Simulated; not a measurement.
# BaS: energies, forces and stress near the listed structure

Aim: see how energy, forces, stress and gap of BaS answer to moves of single atoms, further strains and shifts, distortions that keep the symmetry, other functionals. Nothing is relaxed unless a step says so.

Program: an electronic-structure code. Level of theory: DFT PBEsol, scalar-relativistic, plane waves, PAW. These are calculated values, not measurements.

1 further run of the same task is left out (set aside as unsound or not needed).

**1. The starting structure**

The structure is cubic, space group Fm-3m (No. 225). Conventional cell: a = 6.387 Å, b = 6.387 Å, c = 6.387 Å, α = 90.00°, β = 90.00°, γ = 90.00°. Ba (site symmetry m-3m) has 6 S at 3.19 Å as nearest neighbours. S (site symmetry m-3m) has 6 Ba at 3.19 Å as nearest neighbours.

As a file:

```cif
data_structure
_symmetry_space_group_name_H-M 'Fm-3m'
_symmetry_Int_Tables_number 225
_cell_length_a 6.3875
_cell_length_b 6.3875
_cell_length_c 6.3875
_cell_angle_alpha 90.000
_cell_angle_beta 90.000
_cell_angle_gamma 90.000
_cell_volume 260.61
loop_
_atom_site_label
_atom_site_type_symbol
_atom_site_symmetry_multiplicity
_atom_site_Wyckoff_symbol
_atom_site_fract_x
_atom_site_fract_y
_atom_site_fract_z
_atom_site_occupancy
Ba1 Ba 4 a 0.00000 0.00000 0.00000 1
S1 S 4 b 0.50000 0.00000 0.00000 1
```

The structure comes from the Crystallography Open Database.

**2. A distortion of lower symmetry**

The change: strain xx, yy, zz, yz, xz, xy = +0.6, +0.6, +0.6, -1.0, -1.0, -1.0 %.

File input.yaml:

```yaml
crystal:
  lattice:
    - [-0.063875, 3.1810708125, 3.1810708125]
    - [3.1810708125, -0.063875, 3.1810708125]
    - [3.1810708125, 3.1810708125, -0.063875]
  atoms:
    - { symbol: Ba, position: [0.0, 0.0, 0.0] }
    - { symbol: S, position: [0.5, 0.5, 0.5] }
basis:
  ecutwfc: 420
kpoints:
  mp_grid: { grid: [8, 8, 8] }
hamiltonian:
  xc: pbesol
scf:
  occupations: { method: gaussian, width: 0.02 }
output:
  forces: true
  stress: true
  eigenvalues: true
```

The log of the run, shortened:

```text
Warning: RAYON_NUM_THREADS=1 ignored (pool sized by the plan → 1); use --threads N
[...]
Pseudopotentials: kind: paw
Pseudopotential: Ba, paw, valence charge 10, recommended cutoff 420 eV (normal), Ba.paw
Pseudopotential: S, paw, valence charge 6, recommended cutoff 420 eV (normal), S.paw
Functional definition: PBEsol
[...]
Crystal: 2 atoms, lattice volume = 66.319 Å³
Basis set: ecut = 420 eV, 1315 PW (Γ), exchange–correlation on 64×64×64 points (8 copies of the dense FFT grid, shifted against one another)
Bands: 12, of which v1, the nominal top of the filled ones, is band 8 counted from 1 (7 counted from 0)
Symmetry: 12 space group operations
Space group: R-3m (ITA 166), of the structure as read, at distance tolerance 4.0e-5 Å
k-points: 65 of 512
[...]
SCF iter   1: F=—  HF=-6751.784793 eV  |F-HF|=—  |Δ(HF+E_count)|=         —  Δρ=4.39e-3  dr2=2.85e-2  ethr=1.77e-3  ⟨swp⟩=10.0  Hψ=6722  notcnv=0
[...]
SCF iter   6: F=-6751.776346 eV  HF=-6751.776347 eV  |F-HF|=2.66e-8  |Δ(HF+E_count)|=   2.04e-7  Δρ=5.39e-6  dr2=3.78e-8  ethr=6.25e-10  ⟨swp⟩=3.6  Hψ=3117  notcnv=0
[...]
SCF converged after 6 iterations
Free energy (F): -6751.776346 eV
[...]
E sigma→0 (E₀):  -6751.776346 eV
Fermi energy:    6.589212 eV
[...]
--- Forces (eV/Å), atoms counted from 1 ---
  atom   1  Ba     0.00000000     0.00000000    -0.00000000
  atom   2  S     -0.00000000     0.00000000    -0.00000000
[...]
--- Stress (GPa, compression-positive) ---
       -1.873288       0.359999       0.359999
        0.359999      -1.873288       0.359999
        0.359999       0.359999      -1.873288
  P = ⅓ Tr σ = -1.8733 GPa (-18.733 kbar)
--- Band table (eV; the first three rows and the last of 65) ---
  k-point 0: bands = ["-20.4621", "-5.5099", "-5.5099", "-5.5011", "-4.7453", "5.4918", "5.4918", "5.5598", "8.9039", "9.3007", "9.3007", "9.5791"]
[...]
```

Run time: 3.6 s. Hardware: 1 thread of an Arm CPU, shared host; peak memory 0.35 GiB.

**3. Functional and cell changed: LDA**

What differs from the listed cell: strain xx, yy, zz, yz, xz, xy = +3.5, +3.5, +3.5, +0.0, +0.0, +0.0 %.

File input.yaml:

```yaml
crystal:
  lattice:
    - [0.0, 3.3039663125, 3.3039663125]
    - [3.3039663125, 0.0, 3.3039663125]
    - [3.3039663125, 3.3039663125, 0.0]
  atoms:
    - { symbol: Ba, position: [0.0, 0.0, 0.0] }
    - { symbol: S, position: [0.5, 0.5, 0.5] }
basis:
  ecutwfc: 420
kpoints:
  mp_grid: { grid: [8, 8, 8] }
hamiltonian:
  xc: lda
scf:
  occupations: { method: gaussian, width: 0.02 }
output:
  forces: true
  stress: true
  eigenvalues: true
  populations: true
```

The log of the run, shortened:

```text
Warning: RAYON_NUM_THREADS=1 ignored (pool sized by the plan → 1); use --threads N
[...]
[... 3 set-up lines as earlier in the session ...]
Functional definition: SPW92
[...]
Crystal: 2 atoms, lattice volume = 72.133 Å³
Basis set: ecut = 420 eV, 1411 PW (Γ)
Bands: 12, of which v1, the nominal top of the filled ones, is band 8 counted from 1 (7 counted from 0)
Symmetry: 48 space group operations
Space group: Fm-3m (ITA 225), of the structure as read, at distance tolerance 4.2e-5 Å
k-points: 29 of 512
[...]
SCF iter   1: F=—  HF=-6653.257595 eV  |F-HF|=—  |Δ(HF+E_count)|=         —  Δρ=5.07e-3  dr2=3.32e-2  ethr=1.77e-3  ⟨swp⟩=9.9  Hψ=3012  notcnv=0
[...]
SCF iter   6: F=-6653.247569 eV  HF=-6653.247569 eV  |F-HF|=2.51e-8  |Δ(HF+E_count)|=   2.38e-8  Δρ=4.79e-6  dr2=3.38e-8  ethr=6.25e-10  ⟨swp⟩=6.2  Hψ=1895  notcnv=0
[...]
SCF converged after 6 iterations
Free energy (F): -6653.247569 eV
[...]
E sigma→0 (E₀):  -6653.247569 eV
Fermi energy:    5.695216 eV
[...]
--- Forces (eV/Å), atoms counted from 1 ---
  atom   1  Ba    -0.00000000     0.00000000     0.00000000
  atom   2  S      0.00000000    -0.00000000    -0.00000000
[...]
--- Stress (GPa, compression-positive) ---
       -5.599645       0.000000      -0.000000
        0.000000      -5.599645      -0.000000
        0.000000       0.000000      -5.599645
  P = ⅓ Tr σ = -5.5996 GPa (-55.996 kbar)
--- Band table (eV; the first three rows and the last of 29) ---
  k-point 0: bands = ["-21.6972", "-6.7012", "-6.7012", "-6.7012", "-5.5063", "4.6266", "4.6266", "4.6266", "7.5272", "8.3825", "8.3825", "8.3825"]
[...]
--- Löwdin populations: 2 sites ---
  site symbol       q [e]
     0     Ba      8.4256
     1      S      7.2794
  spilling = 0.018439 (of n_electrons = 16.000000)
```

It took 2.3 s on 1 thread of an Arm CPU, shared host; peak memory 0.31 GiB.

By site:

| atom | Löwdin electrons |
| --- | --- |
| Ba1 | 8.43 |
| S2 | 7.28 |

The Löwdin counts miss 0.30 of the 16 electrons, which the atomic orbitals do not span, so they are no charges.

**4. A single atom displaced**

The change: atom 2 (S) moved by 0.09 Å.

File input.yaml:

```yaml
crystal:
  lattice:
    - [0.0, 3.19375, 3.19375]
    - [3.19375, 0.0, 3.19375]
    - [3.19375, 3.19375, 0.0]
  atoms:
    - { symbol: Ba, position: [0.0, 0.0, 0.0] }
    - { symbol: S, position: [0.5030841487, 0.4997964775, 0.5183138943] }
basis:
  ecutwfc: 420
kpoints:
  mp_grid: { grid: [8, 8, 8] }
hamiltonian:
  xc: pbesol
scf:
  occupations: { method: gaussian, width: 0.02 }
output:
  forces: true
  stress: true
  eigenvalues: true
```

The log of the run, shortened:

```text
Warning: RAYON_NUM_THREADS=1 ignored (pool sized by the plan → 1); use --threads N
[...]
[... 4 set-up lines as earlier in the session ...]
[...]
Crystal: 2 atoms, lattice volume = 65.153 Å³
Basis set: ecut = 420 eV, 1243 PW (Γ), exchange–correlation on 64×64×64 points (8 copies of the dense FFT grid, shifted against one another)
Bands: 12, of which v1, the nominal top of the filled ones, is band 8 counted from 1 (7 counted from 0)
Symmetry: 1 space group operations
Space group: P1 (ITA 1), of the structure as read, at distance tolerance 4.0e-5 Å
k-points: 260 of 512 (time reversal used)
[...]
SCF iter   1: F=—  HF=-6751.793150 eV  |F-HF|=—  |Δ(HF+E_count)|=         —  Δρ=4.44e-3  dr2=2.84e-2  ethr=1.77e-3  ⟨swp⟩=10.4  Hψ=27260  notcnv=0
[...]
SCF iter   6: F=-6751.784677 eV  HF=-6751.784677 eV  |F-HF|=3.78e-8  |Δ(HF+E_count)|=   1.89e-7  Δρ=6.50e-6  dr2=5.30e-8  ethr=6.25e-10  ⟨swp⟩=3.6  Hψ=13019  notcnv=0
[...]
SCF converged after 6 iterations
Free energy (F): -6751.784677 eV
[...]
E sigma→0 (E₀):  -6751.784677 eV
Fermi energy:    6.718359 eV
[...]
--- Forces (eV/Å), atoms counted from 1 ---
  atom   1  Ba     0.10304972     0.12274184     0.01606562
  atom   2  S     -0.10303436    -0.12272310    -0.01606307
[...]
--- Stress (GPa, compression-positive) ---
       -1.046528      -0.028367      -0.003775
       -0.028367      -0.990856      -0.004472
       -0.003775      -0.004472      -1.183110
  P = ⅓ Tr σ = -1.0735 GPa (-10.735 kbar)
--- Band table (eV; the first three rows and the last of 260) ---
  k-point 0: bands = ["-20.2299", "-5.2903", "-5.2767", "-5.2745", "-4.5935", "5.6609", "5.6613", "5.6635", "9.1706", "9.5567", "9.5745", "9.5819"]
[...]
```

Run time: 23 s. Hardware: 1 thread of an Arm CPU, shared host; peak memory 0.52 GiB.

**5. A distortion that keeps the symmetry**

Against the listed cell: strain xx, yy, zz, yz, xz, xy = -1.5, -1.5, -1.5, +0.0, +0.0, +0.0 %.

File input.yaml:

```yaml
crystal:
  lattice:
    - [0.0, 3.146674125, 3.146674125]
    - [3.146674125, 0.0, 3.146674125]
    - [3.146674125, 3.146674125, 0.0]
  atoms:
    - { symbol: Ba, position: [0.0, 0.0, 0.0] }
    - { symbol: S, position: [0.5, 0.5, 0.5] }
basis:
  ecutwfc: 420
kpoints:
  mp_grid: { grid: [8, 8, 8] }
hamiltonian:
  xc: pbesol
scf:
  occupations: { method: gaussian, width: 0.02 }
output:
  forces: true
  stress: true
  eigenvalues: true
```

The log of the run, shortened:

```text
Warning: RAYON_NUM_THREADS=1 ignored (pool sized by the plan → 1); use --threads N
[...]
[... 4 set-up lines as earlier in the session ...]
[...]
Crystal: 2 atoms, lattice volume = 62.314 Å³
Basis set: ecut = 420 eV, 1243 PW (Γ), exchange–correlation on 60×60×60 points (8 copies of the dense FFT grid, shifted against one another)
Bands: 12, of which v1, the nominal top of the filled ones, is band 8 counted from 1 (7 counted from 0)
[... 1 set-up line as earlier in the session ...]
Space group: Fm-3m (ITA 225), of the structure as read, at distance tolerance 4.0e-5 Å
k-points: 29 of 512
[...]
SCF iter   1: F=—  HF=-6751.803565 eV  |F-HF|=—  |Δ(HF+E_count)|=         —  Δρ=4.59e-3  dr2=2.85e-2  ethr=1.77e-3  ⟨swp⟩=9.9  Hψ=2968  notcnv=0
[...]
SCF iter   6: F=-6751.794969 eV  HF=-6751.794969 eV  |F-HF|=1.67e-8  |Δ(HF+E_count)|=   1.86e-7  Δρ=4.57e-6  dr2=2.46e-8  ethr=6.25e-10  ⟨swp⟩=3.4  Hψ=1365  notcnv=0
[...]
SCF converged after 6 iterations
Free energy (F): -6751.794969 eV
[...]
E sigma→0 (E₀):  -6751.794969 eV
Fermi energy:    7.108408 eV
[...]
--- Forces (eV/Å), atoms counted from 1 ---
  atom   1  Ba    -0.00000000    -0.00000000    -0.00000000
  atom   2  S      0.00000000    -0.00000000    -0.00000000
[...]
--- Stress (GPa, compression-positive) ---
        0.885608       0.000000       0.000000
       -0.000000       0.885608      -0.000000
        0.000000       0.000000       0.885608
  P = ⅓ Tr σ = 0.8856 GPa (8.856 kbar)
--- Band table (eV; the first three rows and the last of 29) ---
  k-point 0: bands = ["-19.6559", "-4.6954", "-4.6954", "-4.6954", "-4.2371", "6.1059", "6.1059", "6.1059", "9.8323", "9.9942", "9.9942", "9.9942"]
[...]
```

It took 1.8 s on 1 thread of an Arm CPU, shared host; peak memory 0.31 GiB.

**6. A change within the space group**

Against the listed cell: strain xx, yy, zz, yz, xz, xy = -2.1, -2.1, -2.1, +0.0, +0.0, +0.0 %.

input.yaml: that of step 5 with these lines changed.

```diff
@@ -2,5 +2,5 @@
   lattice:
-    - [0.0, 3.146674125, 3.146674125]
-    - [3.146674125, 0.0, 3.146674125]
-    - [3.146674125, 3.146674125, 0.0]
+    - [0.0, 3.12617025, 3.12617025]
+    - [3.12617025, 0.0, 3.12617025]
+    - [3.12617025, 3.12617025, 0.0]
   atoms:
```

The log of the run, shortened:

```text
Warning: RAYON_NUM_THREADS=1 ignored (pool sized by the plan → 1); use --threads N
[...]
[... 4 set-up lines as earlier in the session ...]
[...]
Crystal: 2 atoms, lattice volume = 61.104 Å³
Basis set: ecut = 420 eV, 1243 PW (Γ), exchange–correlation on 60×60×60 points (8 copies of the dense FFT grid, shifted against one another)
Bands: 12, of which v1, the nominal top of the filled ones, is band 8 counted from 1 (7 counted from 0)
[... 1 set-up line as earlier in the session ...]
Space group: Fm-3m (ITA 225), of the structure as read, at distance tolerance 3.9e-5 Å
k-points: 29 of 512
[...]
SCF iter   1: F=—  HF=-6751.793160 eV  |F-HF|=—  |Δ(HF+E_count)|=         —  Δρ=4.62e-3  dr2=2.80e-2  ethr=1.77e-3  ⟨swp⟩=9.8  Hψ=2946  notcnv=0
[...]
SCF iter   6: F=-6751.784447 eV  HF=-6751.784447 eV  |F-HF|=1.68e-8  |Δ(HF+E_count)|=   1.83e-7  Δρ=4.48e-6  dr2=2.46e-8  ethr=6.25e-10  ⟨swp⟩=3.5  Hψ=1363  notcnv=0
[...]
SCF converged after 6 iterations
Free energy (F): -6751.784447 eV
[...]
E sigma→0 (E₀):  -6751.784447 eV
Fermi energy:    7.286387 eV
[...]
--- Forces (eV/Å), atoms counted from 1 ---
  atom   1  Ba    -0.00000000     0.00000000    -0.00000000
  atom   2  S      0.00000000    -0.00000000    -0.00000000
[...]
--- Stress (GPa, compression-positive) ---
        1.918759       0.000000       0.000000
        0.000000       1.918759      -0.000000
        0.000000      -0.000000       1.918759
  P = ⅓ Tr σ = 1.9188 GPa (19.188 kbar)
--- Band table (eV; the first three rows and the last of 29) ---
  k-point 0: bands = ["-19.3977", "-4.4340", "-4.4340", "-4.4340", "-4.0680", "6.3024", "6.3024", "6.3024", "10.1327", "10.1905", "10.1905", "10.1905"]
[...]
```

Wall time 1.8 s (1 thread of an Arm CPU, shared host); peak memory 0.31 GiB.

**7. Functional and cell changed: r2SCAN**

Against the listed cell: strain xx, yy, zz, yz, xz, xy = +0.6, +0.6, +0.6, +0.0, +0.0, +0.0 %.

File input.yaml:

```yaml
crystal:
  lattice:
    - [0.0, 3.213104125, 3.213104125]
    - [3.213104125, 0.0, 3.213104125]
    - [3.213104125, 3.213104125, 0.0]
  atoms:
    - { symbol: Ba, position: [0.0, 0.0, 0.0] }
    - { symbol: S, position: [0.5, 0.5, 0.5] }
basis:
  ecutwfc: 500
kpoints:
  mp_grid: { grid: [8, 8, 8] }
hamiltonian:
  xc: r2scan
scf:
  occupations: { method: gaussian, width: 0.02 }
output:
  forces: true
  stress: true
  eigenvalues: true
```

The log of the run, shortened:

```text
Warning: RAYON_NUM_THREADS=1 ignored (pool sized by the plan → 1); use --threads N
[...]
[... 1 set-up line as earlier in the session ...]
Pseudopotential: Ba, paw, valence charge 10, recommended cutoff 500 eV (meta_gga), Ba.paw
Pseudopotential: S, paw, valence charge 6, recommended cutoff 500 eV (meta_gga), S.paw
Functional definition: r2SCAN
[...]
Crystal: 2 atoms, lattice volume = 66.344 Å³
Basis set: ecut = 500 eV, 1687 PW (Γ), exchange–correlation on 144×144×144 points (64 copies of the dense FFT grid, shifted against one another)
Bands: 12, of which v1, the nominal top of the filled ones, is band 8 counted from 1 (7 counted from 0)
[... 2 set-up lines as earlier in the session ...]
k-points: 29 of 512
[...]
SCF iter   1: F=—  HF=-6875.080521 eV  |F-HF|=—  |Δ(HF+E_count)|=         —  Δρ=3.88e-3  dr2=1.02e-2  dr2_τ=5.31e-3  ethr=1.77e-3  ⟨swp⟩=9.5  Hψ=2957  notcnv=0
[...]
SCF iter   6: F=-6875.131567 eV  HF=-6875.131567 eV  |F-HF|=1.01e-8  |Δ(HF+E_count)|=   7.32e-7  Δρ=3.73e-6  dr2=1.47e-8  dr2_τ=7.84e-10  ethr=6.25e-10  ⟨swp⟩=7.1  Hψ=1985  notcnv=0
[...]
SCF converged after 6 iterations
Free energy (F): -6875.131567 eV
[...]
E sigma→0 (E₀):  -6875.131567 eV
Fermi energy:    6.676011 eV
[...]
--- Forces (eV/Å), atoms counted from 1 ---
  atom   1  Ba    -0.00000000     0.00000000     0.00000000
  atom   2  S      0.00000000    -0.00000000    -0.00000000
[...]
--- Stress (GPa, compression-positive) ---
       -0.025229       0.000000       0.000000
        0.000000      -0.025229       0.000000
        0.000000       0.000000      -0.025229
  P = ⅓ Tr σ = -0.0252 GPa (-0.252 kbar)
--- Band table (eV; the first three rows and the last of 29) ---
  k-point 0: bands = ["-21.3527", "-6.0110", "-6.0110", "-6.0110", "-5.3164", "5.3863", "5.3863", "5.3863", "9.6049", "9.7754", "9.7754", "9.7754"]
[...]
```

Wall time 5 s (1 thread of an Arm CPU, shared host); peak memory 0.52 GiB.

**8. Functional and cell changed: PBE**

Against the listed cell: strain xx, yy, zz, yz, xz, xy = -3.6, -3.6, -3.6, +0.0, +0.0, +0.0 %.

File input.yaml:

```yaml
crystal:
  lattice:
    - [0.0, 3.0785514375, 3.0785514375]
    - [3.0785514375, 0.0, 3.0785514375]
    - [3.0785514375, 3.0785514375, 0.0]
  atoms:
    - { symbol: Ba, position: [0.0, 0.0, 0.0] }
    - { symbol: S, position: [0.5, 0.5, 0.5] }
basis:
  ecutwfc: 420
kpoints:
  mp_grid: { grid: [8, 8, 8] }
hamiltonian:
  xc: pbe
scf:
  occupations: { method: gaussian, width: 0.02 }
output:
  forces: true
  stress: true
  eigenvalues: true
```

The log of the run, shortened:

```text
Warning: RAYON_NUM_THREADS=1 ignored (pool sized by the plan → 1); use --threads N
[...]
[... 3 set-up lines as earlier in the session ...]
Functional definition: PBE
[...]
Crystal: 2 atoms, lattice volume = 58.354 Å³
Basis set: ecut = 420 eV, 1139 PW (Γ), exchange–correlation on 60×60×60 points (8 copies of the dense FFT grid, shifted against one another)
Bands: 12, of which v1, the nominal top of the filled ones, is band 8 counted from 1 (7 counted from 0)
[... 2 set-up lines as earlier in the session ...]
k-points: 29 of 512
[...]
SCF iter   1: F=—  HF=-6855.703580 eV  |F-HF|=—  |Δ(HF+E_count)|=         —  Δρ=8.60e-4  dr2=9.94e-4  ethr=1.77e-3  ⟨swp⟩=9.6  Hψ=2928  notcnv=0
[...]
SCF iter   6: F=-6855.703030 eV  HF=-6855.703030 eV  |F-HF|=2.69e-10  |Δ(HF+E_count)|=   3.32e-9  Δρ=6.44e-7  dr2=5.29e-10  ethr=1.46e-10  ⟨swp⟩=2.2  Hψ=1140  notcnv=0
[...]
SCF converged after 6 iterations
Free energy (F): -6855.703030 eV
[...]
E sigma→0 (E₀):  -6855.703030 eV
Fermi energy:    7.899948 eV
[...]
--- Forces (eV/Å), atoms counted from 1 ---
  atom   1  Ba    -0.00000000     0.00000000    -0.00000000
  atom   2  S      0.00000000     0.00000000     0.00000000
[...]
--- Stress (GPa, compression-positive) ---
        7.206753      -0.000000      -0.000000
       -0.000000       7.206753       0.000000
       -0.000000       0.000000       7.206753
  P = ⅓ Tr σ = 7.2068 GPa (72.068 kbar)
--- Band table (eV; the first three rows and the last of 29) ---
  k-point 0: bands = ["-18.6896", "-3.7311", "-3.7311", "-3.7311", "-3.5457", "6.8959", "6.8959", "6.8959", "10.8708", "10.8708", "10.8708", "11.1826"]
[...]
```

Run time: 1.4 s. Hardware: 1 thread of an Arm CPU, shared host; peak memory 0.31 GiB.

**9. A change within the space group**

Against the listed cell: strain xx, yy, zz, yz, xz, xy = +3.0, +3.0, +3.0, +0.0, +0.0, +0.0 %.

input.yaml: that of step 8 with these lines changed.

```diff
@@ -2,5 +2,5 @@
   lattice:
-    - [0.0, 3.0785514375, 3.0785514375]
-    - [3.0785514375, 0.0, 3.0785514375]
-    - [3.0785514375, 3.0785514375, 0.0]
+    - [0.0, 3.2892111875, 3.2892111875]
+    - [3.2892111875, 0.0, 3.2892111875]
+    - [3.2892111875, 3.2892111875, 0.0]
   atoms:
@@ -13,3 +13,3 @@
 hamiltonian:
-  xc: pbe
+  xc: pbesol
 scf:
```

The log of the run, shortened:

```text
Warning: RAYON_NUM_THREADS=1 ignored (pool sized by the plan → 1); use --threads N
[...]
[... 4 set-up lines as earlier in the session ...]
[...]
Crystal: 2 atoms, lattice volume = 71.171 Å³
Basis set: ecut = 420 eV, 1411 PW (Γ), exchange–correlation on 64×64×64 points (8 copies of the dense FFT grid, shifted against one another)
Bands: 12, of which v1, the nominal top of the filled ones, is band 8 counted from 1 (7 counted from 0)
[... 1 set-up line as earlier in the session ...]
Space group: Fm-3m (ITA 225), of the structure as read, at distance tolerance 4.1e-5 Å
k-points: 29 of 512
[...]
SCF iter   1: F=—  HF=-6751.696242 eV  |F-HF|=—  |Δ(HF+E_count)|=         —  Δρ=4.10e-3  dr2=2.76e-2  ethr=1.77e-3  ⟨swp⟩=9.8  Hψ=3000  notcnv=0
[...]
SCF iter   6: F=-6751.688098 eV  HF=-6751.688098 eV  |F-HF|=2.95e-8  |Δ(HF+E_count)|=   1.98e-7  Δρ=5.02e-6  dr2=4.05e-8  ethr=6.25e-10  ⟨swp⟩=3.1  Hψ=1358  notcnv=0
[...]
SCF converged after 6 iterations
Free energy (F): -6751.688098 eV
[...]
E sigma→0 (E₀):  -6751.688098 eV
Fermi energy:    5.986278 eV
[...]
--- Forces (eV/Å), atoms counted from 1 ---
  atom   1  Ba    -0.00000000    -0.00000000     0.00000000
  atom   2  S      0.00000000    -0.00000000    -0.00000000
[...]
--- Stress (GPa, compression-positive) ---
       -4.115539       0.000000       0.000000
       -0.000000      -4.115539      -0.000000
       -0.000000       0.000000      -4.115539
  P = ⅓ Tr σ = -4.1155 GPa (-41.155 kbar)
--- Band table (eV; the first three rows and the last of 29) ---
  k-point 0: bands = ["-21.3352", "-6.3825", "-6.3825", "-6.3825", "-5.2803", "4.8859", "4.8859", "4.8859", "7.9652", "8.7307", "8.7307", "8.7307"]
[...]
```

It took 2 s on 1 thread of an Arm CPU, shared host; peak memory 0.32 GiB.

**10. All points side by side**

```
step                                  case  energy (meV/atom)  pressure (GPa)  largest force (eV/Å)  gap on the mesh (eV)
   2        a distortion of lower symmetry               +0.0            -1.9                  0.00                  2.06
   3      functional and cell changed: LDA                n/a            -5.6                  0.00                  2.14
   4               a single atom displaced               -4.2            -1.1                  0.16                  2.11
   5  a distortion that keeps the symmetry               -9.3             0.9                  0.00                  2.01
   6       a change within the space group               -4.1             1.9                  0.00                  1.97
   7   functional and cell changed: r2SCAN                n/a             0.0                  0.00                  2.58
   8      functional and cell changed: PBE                n/a             7.2                  0.00                  2.01
   9       a change within the space group              +44.1            -4.1                  0.00                  2.20
```

Energies are counted from step 2, with the smearing taken to zero. Other atoms or functionals have another zero of energy (n/a). 

**Reading.** Among the distorted cells of the listed formula and level the largest force, 0.16 eV/Å, comes in step 4, shared by 2 atoms. Among the distorted cells of the listed formula and level the gap runs from 1.97 eV to 2.20 eV.

The gaps are Kohn-Sham values of a semilocal functional, not quasiparticle or optical gaps. Such gaps usually fall short of the measured ones.
